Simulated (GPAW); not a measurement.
Runs of GPAW 26.7.0 on HfTiB4. The structure is hexagonal, space group P6/mmm (No. 191). The conventional cell has a = 3.084 Å, b = 3.084 Å, c = 6.706 Å, α = 90.00°, β = 90.00°, γ = 120.00°. Around Hf (site symmetry 6/mmm) lie 12 B at 2.50 Å. Ti (site symmetry 6/mmm) has 12 B at 2.39 Å as nearest neighbours. B (site symmetry 3m) has 3 B at 1.78 Å as nearest neighbours. The cell comes from a database or a generator and needn't be the stable form of this composition.

| task | level | potentials or basis | k mesh | band path | band points | pressure (GPa) | largest force (eV/Å) |
| --- | --- | --- | --- | --- | --- | --- | --- |
| band structure | r2SCAN | GPAW PAW data sets (gpaw-data 1.2.1), pw | 7 × 7 × 3 | GMKGALHA,LM,KH | 100 | 0.9 | 0.03 |
| band structure | PBEsol | PAW data sets generated in the run's folder for this functional, pw | 7 × 7 × 3 | GMKGALHA,LM,KH | 100 | (a) | 0.04 |
| single point | PBEsol | PAW data sets generated in the run's folder for this functional, pw | 10 × 10 × 4 | - | - | -3.1 | 0.04 |
| band structure | LDA | the program's PAW data sets (release 1.2.1) made for this functional, pw | 7 × 7 × 3 | GMKGALHA,LM,KH | 100 | (b) | 0.02 |

Alike in all rows: no spin polarisation; cell as given; cutoff (eV) 800; smearing fermi-dirac 0.05 eV.

**Question.** Fill in the values left out.

**Answer.** (a) -3.2; (b) -9.4.

Caveats: the PAW data sets were made with another functional, which shifts forces and pressure a little (some runs).

Not every run made on this cell is shown here.

Wall time of the runs with 6 atoms in the input: LDA band structure, 72 s; PBEsol band structure, 74 s; PBEsol single point, 92 s; r2SCAN band structure, 7.3 min. They ran on one thread of AMD EPYC 9R45 (Zen 5) or Arm Neoverse V2. Each time covers all that its run computed. The hosts were shared with other jobs.
